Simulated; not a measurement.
# C2H6ClFSi: one molecule under many settings, part 2 of 2

Gaussian basis; the settings change from run to run. Earlier steps stand in the parts before.

## (7) wPBEh/aug-cc-pVTZ

This run has a grid of angular degree 23, a point charge of 2.00 e beside it, the search for lower states set to off.

Contents of in.yaml:

```yaml
crystal:
  periodic: [false, false, false]
  atoms:
    - {symbol: C, position_ang: [-1.542887, 0.284103, 0.276294]}
    - {symbol: Si, position_ang: [0.123270, 0.337629, -0.519583]}
    - {symbol: C, position_ang: [1.396771, -0.752666, 0.256186]}
    - {symbol: F, position_ang: [-0.035570, -0.082963, -2.053337]}
    - {symbol: Cl, position_ang: [0.807111, 2.276389, -0.514495]}
    - {symbol: H, position_ang: [-1.481749, 0.601645, 1.319629]}
    - {symbol: H, position_ang: [-2.237483, 0.947615, -0.242759]}
    - {symbol: H, position_ang: [-1.947636, -0.730923, 0.247269]}
    - {symbol: H, position_ang: [1.561571, -0.471028, 1.298606]}
    - {symbol: H, position_ang: [2.347350, -0.669973, -0.274560]}
    - {symbol: H, position_ang: [1.074551, -1.796830, 0.227248]}
basis:
  gaussian: {orbitals: aug-cc-pVTZ, final_grid: {core_spheres: 8, valence_spheres: 7, degree: 23}, point_charges: [{charge: 2.00, position_ang: [6.432, 0.940, -0.343]}]}
hamiltonian: {xc: {name: wPBEh}}
scf: {lower_state_search: off}
```

The run is started by

```sh
> dft run in.yaml --threads 4 --pin off --events-out ev --progress --plain --max-ram 10444MiB
```

Output (excerpt; [...] marks lines left out):

```text
Functional definition: wPBEh
  name "wPBEh"
  cite "Heyd, Scuseria & Ernzerhof, J. Chem. Phys. 118, 8207 (2003) doi:10.1063/1.1564060"
  cite "Krukau, Vydrov, Izmaylov & Scuseria, J. Chem. Phys. 125, 224106 (2006) doi:10.1063/1.2404663"
  cite "Heyd & Scuseria, J. Chem. Phys. 120, 7274 (2004) doi:10.1063/1.1668634"
  cite "Ernzerhof & Perdew, J. Chem. Phys. 109, 3313 (1998) doi:10.1063/1.476928"
  cite "Perdew, Burke & Ernzerhof, Phys. Rev. Lett. 77, 3865 (1996) doi:10.1103/PhysRevLett.77.3865"
  parent pbe
[...]
1719 factors; their error is unknown
152 factors; integrals over basis functions are off by at most 9.1e-7 eV
[...]
mean field -25285.03447549 eV, -929.2078781624 hartree, gradient 8.5e-6 eV, S^2 0.000000; 0 other end points of the search recorded, 0 dependent functions left out
reference -25285.03454419 eV, -929.2078806870 hartree; 29, 29 occupied and 347, 347 virtual orbitals, 1719 factors
Total energy: -25285.03454419 eV, -929.2078806870 hartree
Checks for a lower state left out: stability, starts, cluster_reference, orbital_swaps, neighbouring_geometries, increment
```

Run time: 4 s. Hardware: 4 threads of Arm Neoverse V2, shared host; peak memory 1.2 GiB.

## (8) r2SCAN50/aug-cc-pVDZ

This run has D3(BJ) dispersion, relativity set to scalar.

in.yaml: that of step 7 with these lines changed.

```diff
@@ -15,4 +15,4 @@
 basis:
-  gaussian: {orbitals: aug-cc-pVTZ, final_grid: {core_spheres: 8, valence_spheres: 7, degree: 23}, point_charges: [{charge: 2.00, position_ang: [6.432, 0.940, -0.343]}]}
-hamiltonian: {xc: {name: wPBEh}}
-scf: {lower_state_search: off}
+  gaussian: {orbitals: aug-cc-pVDZ}
+hamiltonian: {xc: {name: r2SCAN50}, dispersion: d3bj, pseudopotentials: {relativity: scalar}}
+output: {forces: true}
```

Same command.

Output (excerpt; [...] marks lines left out):

```text
Warning: the engine holds no damping parameters fitted to this dispersion correction and functional, so the run takes those fitted to r2scan50 beside the three-body term, which d3bj leaves out (hamiltonian.dispersion, under Limitations)
Functional definition: r2SCAN50
  name "r2SCAN50"
  cite "Bursch, Neugebauer, Ehlert & Grimme, J. Chem. Phys. 156, 134105 (2022) doi:10.1063/5.0086040"
  cite "Furness, Kaplan, Ning, Perdew & Sun, J. Phys. Chem. Lett. 11, 8208 (2020) doi:10.1021/acs.jpclett.0c02405"
  cite "Furness, Kaplan, Ning, Perdew & Sun, J. Phys. Chem. Lett. 11, 9248 (2020) doi:10.1021/acs.jpclett.0c03077"
  parent r2scan
[...]
1733 factors; integrals over basis functions are off by at most 1.1e-3 eV
[...]
mean field -25340.12960239 eV, -931.2325867311 hartree, gradient 3.9e-5 eV, S^2 0.000000; 0 other end points of the search recorded, 0 dependent functions left out
[...]
reference -25340.12961827 eV, -931.2325873148 hartree; 29, 29 occupied and 148, 148 virtual orbitals, 1733 factors
[...]
Relativity: scalar
Atom 0 at    -1.542887     0.284103     0.276294 Å, force    -0.060735     0.028540     0.004092 eV/Å
Atom 1 at     0.123270     0.337629    -0.519583 Å, force    -0.044561    -0.143738     0.890617 eV/Å
Atom 2 at     1.396771    -0.752666     0.256186 Å, force     0.065216    -0.015937     0.003236 eV/Å
Atom 3 at    -0.035570    -0.082963    -2.053337 Å, force    -0.067256    -0.176092    -0.750674 eV/Å
Atom 4 at     0.807111     2.276389    -0.514495 Å, force     0.079130     0.224866    -0.023665 eV/Å
Atom 5 at    -1.481749     0.601645     1.319629 Å, force     0.005172    -0.026230    -0.094207 eV/Å
Atom 6 at    -2.237483     0.947615    -0.242759 Å, force     0.067075    -0.056560     0.039675 eV/Å
Atom 7 at    -1.947636    -0.730923     0.247269 Å, force     0.050526     0.085661    -0.007998 eV/Å
Atom 8 at     1.561571    -0.471028     1.298606 Å, force    -0.021726    -0.016874    -0.093997 eV/Å
Atom 9 at     2.347350    -0.669973    -0.274560 Å, force    -0.087212    -0.002054     0.040791 eV/Å
Atom 10 at     1.074551    -1.796830     0.227248 Å, force     0.014371     0.098419    -0.007870 eV/Å
Dipole moment:    -0.112572    -0.327199     0.414017 e Å
```

It took 6.5 s on 4 threads of Arm Neoverse V2, shared host; peak memory 0.6 GiB.

Largest force 0.903 eV/Å, dipole 2.59 D.

## (9) revPBE0/aug-cc-pVDZ

This run has atoms shaken by 0.15 Å.

Contents of in.yaml:

```yaml
crystal:
  periodic: [false, false, false]
  atoms:
    - {symbol: C, position_ang: [-1.644246, 0.541314, 0.365101]}
    - {symbol: Si, position_ang: [0.098278, 0.317568, -0.574202]}
    - {symbol: C, position_ang: [1.362680, -0.934624, 0.125258]}
    - {symbol: F, position_ang: [-0.012851, -0.118632, -2.014887]}
    - {symbol: Cl, position_ang: [0.583206, 2.218468, -0.688203]}
    - {symbol: H, position_ang: [-1.367825, 0.830809, 1.289931]}
    - {symbol: H, position_ang: [-2.280238, 0.702447, -0.312887]}
    - {symbol: H, position_ang: [-2.008083, -0.921900, 0.186409]}
    - {symbol: H, position_ang: [1.557665, -0.352953, 1.284749]}
    - {symbol: H, position_ang: [2.675956, -0.390192, -0.287283]}
    - {symbol: H, position_ang: [1.061443, -1.588109, 0.263881]}
basis:
  gaussian: {orbitals: aug-cc-pVDZ}
hamiltonian: {xc: {name: revPBE0}}
output: {forces: true}
```

Same command.

Output (excerpt; [...] marks lines left out):

```text
Functional definition: revPBE0
  name "revPBE0"
  cite "Zhang & Yang, Phys. Rev. Lett. 80, 890 (1998) doi:10.1103/PhysRevLett.80.890"
  cite "Adamo & Barone, J. Chem. Phys. 110, 6158 (1999) doi:10.1063/1.478522"
  cite "Perdew, Burke & Ernzerhof, Phys. Rev. Lett. 77, 3865 (1996) doi:10.1103/PhysRevLett.77.3865"
[...]
1733 factors; integrals over basis functions are off by at most 9.8e-4 eV
[...]
mean field -25277.13039536 eV, -928.9174085750 hartree, gradient 2.4e-5 eV, S^2 0.000000; 0 other end points of the search recorded, 0 dependent functions left out
[...]
reference -25277.13050150 eV, -928.9174124757 hartree; 29, 29 occupied and 148, 148 virtual orbitals, 1733 factors
Total energy: -25277.13050150 eV, -928.9174124757 hartree
Atom 0 at    -1.644246     0.541314     0.365101 Å, force     6.185989    -8.952410    -0.552650 eV/Å
Atom 1 at     0.098278     0.317568    -0.574202 Å, force    -1.036435    -1.057883     5.963278 eV/Å
Atom 2 at     1.362680    -0.934624     0.125258 Å, force    19.315308    42.526138    -4.208062 eV/Å
Atom 3 at    -0.012851    -0.118632    -2.014887 Å, force    -1.029813    -1.786384    -5.865653 eV/Å
Atom 4 at     0.583206     2.218468    -0.688203 Å, force     1.481035     2.920948    -0.042652 eV/Å
Atom 5 at    -1.367825     0.830809     1.289931 Å, force    -0.356173     1.185664     3.546615 eV/Å
Atom 6 at    -2.280238     0.702447    -0.312887 Å, force    -5.822106     3.107176    -4.950673 eV/Å
Atom 7 at    -2.008083    -0.921900     0.186409 Å, force     1.110614     3.670990     1.419247 eV/Å
Atom 8 at     1.557665    -0.352953     1.284749 Å, force    -0.776686    -1.909049    -2.952008 eV/Å
Atom 9 at     2.675956    -0.390192    -0.287283 Å, force    -4.162919    -2.820999     0.773863 eV/Å
Atom 10 at     1.061443    -1.588109     0.263881 Å, force   -14.908814   -36.884191     6.868695 eV/Å
Dipole moment:     0.010833    -0.143071     0.291056 e Å
```

Wall time 3.6 s (4 threads of Arm Neoverse V2, shared host).

Largest force 46.896 eV/Å, dipole 1.56 D.

## (10) B2PLYP/def2-TZVPD

Options: density fitting with def2-universal-jkfit.

Contents of in.yaml:

```yaml
crystal:
  periodic: [false, false, false]
  atoms:
    - {symbol: C, position_ang: [-1.542887, 0.284103, 0.276294]}
    - {symbol: Si, position_ang: [0.123270, 0.337629, -0.519583]}
    - {symbol: C, position_ang: [1.396771, -0.752666, 0.256186]}
    - {symbol: F, position_ang: [-0.035570, -0.082963, -2.053337]}
    - {symbol: Cl, position_ang: [0.807111, 2.276389, -0.514495]}
    - {symbol: H, position_ang: [-1.481749, 0.601645, 1.319629]}
    - {symbol: H, position_ang: [-2.237483, 0.947615, -0.242759]}
    - {symbol: H, position_ang: [-1.947636, -0.730923, 0.247269]}
    - {symbol: H, position_ang: [1.561571, -0.471028, 1.298606]}
    - {symbol: H, position_ang: [2.347350, -0.669973, -0.274560]}
    - {symbol: H, position_ang: [1.074551, -1.796830, 0.227248]}
basis:
  gaussian: {orbitals: def2-TZVPD, fitting: {mean_field: def2-universal-jkfit}}
hamiltonian: {xc: {name: B2PLYP}}
output: {forces: true}
```

Same command.

Output (excerpt; [...] marks lines left out):

```text
Functional definition: B2PLYP
  name "B2PLYP"
  cite "Grimme, J. Chem. Phys. 124, 034108 (2006) doi:10.1063/1.2148954"
  cite "Becke, Phys. Rev. A 38, 3098 (1988) doi:10.1103/PhysRevA.38.3098"
  cite "Lee, Yang & Parr, Phys. Rev. B 37, 785 (1988) doi:10.1103/PhysRevB.37.785"
[...]
591 factors; integrals over basis functions are off by at most 1.6e0 eV
[...]
mean field -25277.77247992 eV, -928.9410047476 hartree, gradient 2.6e-6 eV, S^2 0.000000; 0 other end points of the search recorded, 0 dependent functions left out
13 core orbitals not correlated: weight in the atoms' cores, before any rotation towards them, 1.000 or more for the frozen orbitals, at most 0.000 for the correlated occupied ones
reference -25277.77268472 eV, -928.9410122737 hartree; 16, 16 occupied and 228, 228 virtual orbitals, 591 factors
second order -29.45731661 eV of doubles, -0.00000000 eV of singles
[...]
Atom 1 at     0.123270     0.337629    -0.519583 Å, force    -0.010859    -0.032626     0.088898 eV/Å
Atom 2 at     1.396771    -0.752666     0.256186 Å, force     0.066946    -0.066055     0.041910 eV/Å
Atom 3 at    -0.035570    -0.082963    -2.053337 Å, force    -0.017575    -0.046699    -0.159617 eV/Å
Atom 4 at     0.807111     2.276389    -0.514495 Å, force     0.054227     0.153911    -0.005268 eV/Å
Atom 5 at    -1.481749     0.601645     1.319629 Å, force    -0.019276    -0.018011    -0.045952 eV/Å
Atom 6 at    -2.237483     0.947615    -0.242759 Å, force     0.021729    -0.035970     0.032315 eV/Å
Atom 7 at    -1.947636    -0.730923     0.247269 Å, force     0.004289     0.052203     0.009151 eV/Å
Atom 8 at     1.561571    -0.471028     1.298606 Å, force     0.003077    -0.025998    -0.046089 eV/Å
Atom 9 at     2.347350    -0.669973    -0.274560 Å, force    -0.039080    -0.014461     0.032774 eV/Å
Atom 10 at     1.074551    -1.796830     0.227248 Å, force     0.029574     0.043291     0.008887 eV/Å
Dipole moment:    -0.102937    -0.299244     0.381233 e Å
```

Run time: 11 s. Hardware: 4 threads of Arm Neoverse V2, shared host; peak memory 0.65 GiB.

Largest force 0.167 eV/Å, dipole 2.38 D.

## (11) All runs side by side

```csv
level,charge,multiplicity,geometry,functions,energy (eV),time
B2GP-PLYP/STO-3G,0,1,shaken,39,-24967.090,1 s
PBE/def2-mTZVP,0,1,shaken,119,-25272.667,2.2 s
revPBE0/def2-TZVPD,-1,2,shaken,257,-25289.429,18 s
revPBE/aug-pcseg-2,0,1,shaken,376,-25291.178,45 s
revPBE0/cc-pVTZ,0,1,relaxed,242,-25341.796,6 s
wPBEh/aug-cc-pVTZ,0,1,"relaxed, point charge",376,-25285.035,4 s
r2SCAN50/aug-cc-pVDZ,0,1,relaxed,177,-25340.223,6.5 s
revPBE0/aug-cc-pVDZ,0,1,shaken,177,-25277.131,3.6 s
B2PLYP/def2-TZVPD,0,1,relaxed,257,-25285.726,11 s
```

## (12) What came out

What follows sums up all 2 parts.

| quantity | value |
| --- | --- |
| runs | 9 |
| quickest | B2GP-PLYP/STO-3G, 1 s |
| slowest | revPBE/aug-pcseg-2, 45 s |
| spread of total energies, same state and geometry | 56.1 eV |
| dipole, same state and geometry | 2.38 to 2.59 D |

revPBE/aug-pcseg-2 took 45 times as long as B2GP-PLYP/STO-3G. The jobs differ in tasks and options as well as level. The totals spread over 56 eV; they can't be compared across methods or bases. Some of these runs are scalar-relativistic and others not, which shifts the totals of all-electron atoms past neon by several eV an atom and more; core potentials, where a basis has them, take the core out of the total altogether. At the PBE0-D4/def2-TZVP geometry and in the same state, the sound runs without point charges leave forces up to 0.90 eV/Å (r2SCAN50/aug-cc-pVDZ), against 46.9 eV/Å where the atoms were moved. At that geometry and state the dipole changes by 9 % between the lowest and highest value.
